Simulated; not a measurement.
# C₂H₃FOSi: trial inputs and their diagnosis

Aim: try 3 inputs for C₂H₃FOSi as typed, read how each ends, and find what has to change.

Computed with an electronic-structure code, Gaussian basis. Level: the settings change from run to run.

**1. The geometry**

The geometry comes from an earlier relaxation with PBE0-D4 in a triple-zeta def2 set; it is a stationary point, not always the lowest conformer.

SMILES `FC1=C[SiH2]O1`, 8 atoms, charge 0, spin multiplicity 1.

Atoms are counted from 1 here; the program's logs count them from 0.

Bond lengths: F1–C2 1.307 Å, C2–C3 1.344 Å, C2–O5 1.347 Å, C3–Si4 1.822 Å, C3–H6 1.075 Å, Si4–O5 1.738 Å, Si4–H7 1.480 Å, Si4–H8 1.480 Å. Angles: F1–C2–C3 131.4°, F1–C2–O5 115.0°, C3–C2–O5 113.5°, C2–C3–Si4 82.4°, C2–C3–H6 129.4°, Si4–C3–H6 148.1°, C3–Si4–O5 78.4°, C3–Si4–H7 120.5°, C3–Si4–H8 120.5°, O5–Si4–H7 110.6°, O5–Si4–H8 110.6°, H7–Si4–H8 110.8°, C2–O5–Si4 85.6°.

**2. Input 1**

Input file in.yaml:

```yaml
crystal:
  periodic: [false, false, false]
  atoms:
    - {symbol: F, position_ang: [-0.448731, 1.604707, 1.798223]}
    - {symbol: C, position_ang: [-0.172421, 0.705868, 0.792386]}
    - {symbol: C, position_ang: [0.716950, -0.244092, 0.666492]}
    - {symbol: Si, position_ang: [-0.156478, -0.492138, -0.986177]}
    - {symbol: O, position_ang: [-0.986643, 0.855279, -0.257836]}
    - {symbol: H, position_ang: [1.570784, -0.591036, 1.305650]}
    - {symbol: H, position_ang: [0.568114, -0.059131, -2.193090]}
    - {symbol: H, position_ang: [-0.977641, -1.728893, -1.097957]}
basis:
  gaussian: {orbitals: def2-mTZVP, nuclear_model: gaussian}
hamiltonian: {xc: {name: HF}}
correlation: {method: mp2, frozen_orbitals: {F: 9}}
output: {forces: true}
```

Command:

```
> dft run in.yaml --threads 2 --pin off --events-out ev --progress --plain --max-ram 4352MiB
```

What it wrote:

```text
Functional definition: HF
  name "HF"
  cite "Fock, Z. Phys. 61, 126 (1930) doi:10.1007/BF01340294"
  parent pbe
  exchange = exact_x
  correlation = 0
Error: "frozen_orbitals" has no count for C
```

Run time: 0.05 s. Hardware: 2 threads of Arm Neoverse V2, shared host.

What is wrong: Refused before any calculation. Frozen orbitals are typed for one element alone, and the program wants a count for each. Its coordinates are also moved off the relaxed structure. Cure: leave frozen_orbitals out, or give every element a count that its core really has.

**3. Input 2**

Input file in.yaml:

```yaml
crystal:
  periodic: [false, false, false]
  atoms:
    - {symbol: F, position_ang: [-0.953704, 3.413225, 3.855655]}
    - {symbol: C, position_ang: [-0.432097, 1.545688, 1.731072]}
    - {symbol: C, position_ang: [1.633951, -0.547986, 1.429797]}
    - {symbol: Si, position_ang: [-0.225060, -1.130556, -2.073067]}
    - {symbol: O, position_ang: [-2.277415, 1.728686, -0.580614]}
    - {symbol: H, position_ang: [3.367376, -1.171640, 2.911139]}
    - {symbol: H, position_ang: [1.177333, -0.202755, -4.860642]}
    - {symbol: H, position_ang: [-2.087762, -3.760061, -2.535657]}
basis:
  gaussian: {orbitals: x2c-TZVPPall}
hamiltonian: {xc: {name: wB97X}}
scf: {lower_state_search: full}
output: {forces: true}
```

Launched as before.

What it wrote, cut to the lines that bear on the results:

```text
Functional definition: wB97X
  name "wB97X"
  cite "Chai & Head-Gordon, J. Chem. Phys. 128, 084106 (2008) doi:10.1063/1.2834918"
  cite "Becke, J. Chem. Phys. 107, 8554 (1997) doi:10.1063/1.475007"
[...]
  # The coefficients of nought are those of the uniform gas.
[...]
      + exact_x_lr(omega)
[...]
      + integral(e_c_pw_opposite_spin*poly(b97_u_opposite, 1, cos1, cos2, cos3, cos4))
1146 factors; their error is unknown
247 factors; integrals over basis functions are off by at most 3.6e-5 eV
[...]
mean field -14745.47415897 eV, -541.8861805008 hartree, gradient 5.7e-7 eV, S^2 0.000000; 8 other end points of the search recorded, 0 dependent functions left out
[...]
reference -14745.47411072 eV, -541.8861787276 hartree; 23, 23 occupied and 185, 185 virtual orbitals, 1146 factors
Total energy: -14745.47411072 eV, -541.8861787276 hartree
Relativity: scalar
Atom 0 at    -0.953704     3.413225     3.855655 Å, force     0.514075    -1.503363    -1.578005 eV/Å
Atom 1 at    -0.432097     1.545688     1.731072 Å, force     0.266240     0.274895     0.794676 eV/Å
Atom 2 at     1.633951    -0.547986     1.429797 Å, force     0.856363     0.346959     1.734465 eV/Å
Atom 3 at    -0.225060    -1.130556    -2.073067 Å, force    -0.242537    -0.815644    -1.588499 eV/Å
Atom 4 at    -2.277415     1.728686    -0.580614 Å, force     0.564673    -0.151090     0.561875 eV/Å
Atom 5 at     3.367376    -1.171640     2.911139 Å, force    -2.189340     0.912313    -1.680205 eV/Å
Atom 6 at     1.177333    -0.202755    -4.860642 Å, force    -0.824344    -0.555736     1.546901 eV/Å
Atom 7 at    -2.087762    -3.760061    -2.535657 Å, force     1.054870     1.491667     0.208791 eV/Å
Dipole moment:     1.287461    -1.252138    -0.107339 e Å
```

It took 46 s on 2 threads of Arm Neoverse V2, shared host; peak memory 0.64 GiB.

Diagnosis: It ended without an error, which proves nothing about the input. The geometry is stretched to more than twice its size. The shortest distance is 2.36 Å (C3–H6), against 1.07 Å in the relaxed molecule. Its energy is no property of the relaxed molecule. Cure: use the relaxed coordinates.

**4. Input 3**

Input file in.yaml:

```yaml
crystal:
  periodic: [false, false, false]
  atoms:
    - {symbol: F, position_ang: [-0.303451, 0.930880, 1.051542]}
    - {symbol: C, position_ang: [-0.117845, 0.421551, 0.550796]}
    - {symbol: C, position_ang: [0.519894, -0.149451, 0.454936]}
    - {symbol: Si, position_ang: [-0.061380, -0.308333, -0.659612]}
    - {symbol: O, position_ang: [-0.621113, 0.550036, -0.158349]}
    - {symbol: H, position_ang: [1.071438, -0.372794, 0.926271]}
    - {symbol: H, position_ang: [0.321091, -0.064513, -1.325630]}
    - {symbol: H, position_ang: [-0.569390, -1.025471, -0.806800]}
basis:
  gaussian: {orbitals: "6-31++G**"}
magnetization: {spin_polarized: true, initial_magnetization: 2}
hamiltonian: {xc: {name: HSE06}}
```

The command is unchanged.

What it wrote, cut to the lines that bear on the results:

```text
Functional definition: HSE06
  name "HSE06"
  cite "Heyd, Scuseria & Ernzerhof, J. Chem. Phys. 118, 8207 (2003) doi:10.1063/1.1564060"
  cite "Krukau, Vydrov, Izmaylov & Scuseria, J. Chem. Phys. 125, 224106 (2006) doi:10.1063/1.2404663"
  cite "Heyd & Scuseria, J. Chem. Phys. 120, 7274 (2004) doi:10.1063/1.1668634"
  cite "Ernzerhof & Perdew, J. Chem. Phys. 109, 3313 (1998) doi:10.1063/1.476928"
  cite "Perdew, Burke & Ernzerhof, Phys. Rev. Lett. 77, 3865 (1996) doi:10.1103/PhysRevLett.77.3865"
  parent pbe
[...]
  # The whole range is PBE's own exchange, as in plane waves. The composition of these papers is wPBEh.
[...]
1135 factors; their error is unknown
104 factors; integrals over basis functions are off by at most 8.9e-7 eV
[...]
mean field -14613.42771862 eV, -537.0335633222 hartree, gradient 1.1e-5 eV, S^2 2.002242; 7 other end points of the search recorded, 0 dependent functions left out
reference -14613.42776400 eV, -537.0335649900 hartree; 24, 22 occupied and 93, 95 virtual orbitals, 1135 factors
Total energy: -14613.42776400 eV, -537.0335649900 hartree
```

It took 18 s on 2 threads of Arm Neoverse V2, shared host; peak memory 0.54 GiB.

**Diagnosis.** It ended without an error, which proves nothing about the input. The geometry is squeezed well below its size. The shortest distance is 0.74 Å (F1–C2), against 1.07 Å in the relaxed molecule. It also asks for charge 0 and multiplicity 3, another species or state than the molecule above. Its energy is no property of the relaxed molecule. Fix: use the relaxed coordinates, and set charge and spin to those of the species named.

**5. How the tries ended**

```
input               level      ended                                                                                    cause    time
    1      MP2/def2-mTZVP    refused  frozen orbitals are typed for one element alone, and the program wants a count for each  0.05 s
    2  wB97X/x2c-TZVPPall  converged                                    the geometry is stretched to more than twice its size    46 s
    3     HSE06/6-31++G**  converged                                             the geometry is squeezed well below its size    18 s
```

1 refused, 2 converged. A refusal costs next to no computing time. The dangerous case is the input that converges on a wrong geometry, charge, spin, basis or grid: often only a look at the input shows it.
